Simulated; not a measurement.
Program: an electronic-structure code.

The input (input.yaml):

```yaml
crystal:
  lattice:
    - [-2.44575, 4.236163, 5.3885]
    - [4.8915, 0.0, 5.3885]
    - [4.8915, 8.472327, 0.0]
  atoms:
    - { symbol: Si, position: [0.11194718, 0.57122138, 0.9447259] }
    - { symbol: Si, position: [0.41939678, 0.87702083, 0.02420512] }
    - { symbol: Si, position: [0.01171062, -0.00977737, 0.24434474] }
    - { symbol: O, position: [0.32575007, 0.47380622, 0.98250576] }
    - { symbol: O, position: [0.93219361, 0.53430161, 0.09839547] }
    - { symbol: O, position: [0.93664377, 0.18910753, 0.30848288] }
    - { symbol: O, position: [0.18590911, 0.01616174, 0.09072494] }
    - { symbol: O, position: [0.56280694, 0.96984589, 0.07891927] }
    - { symbol: O, position: [0.60175885, 0.30475833, 0.1211634] }
    - { symbol: Si, position: [0.11241823, 0.56485953, 0.44286703] }
    - { symbol: Si, position: [0.38804646, 0.94831514, 0.53224016] }
    - { symbol: Si, position: [-0.01723234, 0.00101717, 0.75647898] }
    - { symbol: O, position: [0.32535108, 0.45255202, 0.48452792] }
    - { symbol: O, position: [0.93806046, 0.52658327, 0.59981449] }
    - { symbol: O, position: [0.93833778, 0.1919505, 0.82240062] }
    - { symbol: O, position: [0.14680531, 0.03476415, 0.59360598] }
    - { symbol: O, position: [0.51599685, 1.00422081, 0.61142973] }
    - { symbol: O, position: [0.5891251, 0.31467464, 0.64693416] }
    - { symbol: Si, position: [0.60085072, 0.07093133, 0.18686972] }
    - { symbol: Si, position: [0.90776715, 0.42835938, 0.27609579] }
    - { symbol: Si, position: [0.50885876, 0.497884, 0.51891311] }
    - { symbol: O, position: [0.82198476, 0.94694232, 0.21838649] }
    - { symbol: O, position: [0.43684296, 0.03950572, 0.35147642] }
    - { symbol: O, position: [0.42949412, 0.70448335, 0.57195918] }
    - { symbol: O, position: [0.68776463, 0.5294944, 0.36526792] }
    - { symbol: O, position: [0.07762921, 0.46400189, 0.33147231] }
    - { symbol: O, position: [0.08159868, 0.80665927, 0.38185436] }
    - { symbol: Si, position: [0.54101949, 0.08236317, 0.7498415] }
    - { symbol: Si, position: [0.90931205, 0.43349684, 0.78021331] }
    - { symbol: Si, position: [0.50106527, 0.53871177, 0.02236564] }
    - { symbol: O, position: [0.78783947, 0.96067592, 0.74119799] }
    - { symbol: O, position: [0.41240636, 0.64717251, 0.16761674] }
    - { symbol: O, position: [0.69193267, 0.53651799, 0.8650621] }
    - { symbol: O, position: [0.08726699, 0.47338296, 0.82654846] }
    - { symbol: O, position: [0.08621396, 0.81113868, 0.87417592] }
total_charge: -2
basis:
  ecutwfc: 420.0
kpoints:
  mp_grid: { grid: [2, 2, 2] }
hamiltonian:
  xc: pbe
  pseudopotentials: { kind: paw, paw: { folder: soft_1 } }
scf:
  occupations: { method: gaussian, width: 0.02 }
  lower_state_search: "off"
  max_iter: 56
neb:
  images: 3
  f_tol: 0.05
  max_iterations: 8
  order_check: false
  max_displacement: 1.0
  optimiser: fire
  final_atoms:
    - { symbol: Si, position: [0.09737187, 0.56484369, 0.94309146] }
    - { symbol: Si, position: [0.4114327, 0.93222798, 0.05123406] }
    - { symbol: Si, position: [0.01821372, 0.03341383, 0.28820887] }
    - { symbol: O, position: [0.31870275, 0.45851915, 0.9653414] }
    - { symbol: O, position: [0.92537931, 0.5131482, 0.09766757] }
    - { symbol: O, position: [1.03524189, 0.22767047, 0.33082318] }
    - { symbol: O, position: [0.1568725, 0.01385346, 0.1238514] }
    - { symbol: O, position: [0.40478545, 1.00263862, -0.13694765] }
    - { symbol: O, position: [0.58134199, 0.27820699, 0.12351648] }
    - { symbol: Si, position: [0.09241603, 0.60281851, 0.44487328] }
    - { symbol: Si, position: [0.40139005, 0.91478669, 0.52348088] }
    - { symbol: Si, position: [-0.00518683, -0.00483801, 0.75759531] }
    - { symbol: O, position: [0.31000875, 0.45647596, 0.46427989] }
    - { symbol: O, position: [0.92064031, 0.52919132, 0.59454722] }
    - { symbol: O, position: [0.91845539, 0.1968118, 0.81594474] }
    - { symbol: O, position: [0.17498828, 0.02517803, 0.60616206] }
    - { symbol: O, position: [0.559124, 0.94696985, 0.59297467] }
    - { symbol: O, position: [0.55989278, 0.28596857, 0.6415318] }
    - { symbol: Si, position: [0.66920785, 0.01964403, 0.19402005] }
    - { symbol: Si, position: [0.91476365, 0.45763354, 0.27512011] }
    - { symbol: Si, position: [0.49438868, 0.47996751, 0.51177048] }
    - { symbol: O, position: [0.78400791, 1.07058899, 0.30771763] }
    - { symbol: O, position: [0.45090168, -0.00935745, 0.34589541] }
    - { symbol: O, position: [0.4178149, 0.67109685, 0.58263908] }
    - { symbol: O, position: [0.68084693, 0.50540533, 0.36545159] }
    - { symbol: O, position: [0.03609178, 0.58797475, 0.30348176] }
    - { symbol: O, position: [0.09379932, 0.83340629, 0.41942918] }
    - { symbol: Si, position: [0.57758663, 0.04428978, 0.71190823] }
    - { symbol: Si, position: [0.89119195, 0.43694739, 0.77490185] }
    - { symbol: Si, position: [0.49819483, 0.48717948, 0.01868392] }
    - { symbol: O, position: [0.80870079, 0.95079043, 0.72755337] }
    - { symbol: O, position: [0.42211736, 0.67677957, 0.09000878] }
    - { symbol: O, position: [0.67085441, 0.54163738, 0.85890759] }
    - { symbol: O, position: [0.0659065, 0.48159004, 0.81939589] }
```

Run as:

```bash
$ dft run input.yaml --threads 4 --pin off --max-ram 10240MiB --backend cpu --events-out ev --progress --plain --runs-dir out
```

Question: What happens when this is run?

Answer: The program refused the input.

```
Error: invalid value for `neb.final_atoms`: lists 34 atoms but crystal.atoms has 35 — the final endpoint must contain the same atoms in the same order
```

The PBE path search behind this (35 atoms in its input) lasted 0.02 s of wall time on 4 threads of Arm Neoverse V2. The host was shared with other jobs. The program was a development build.
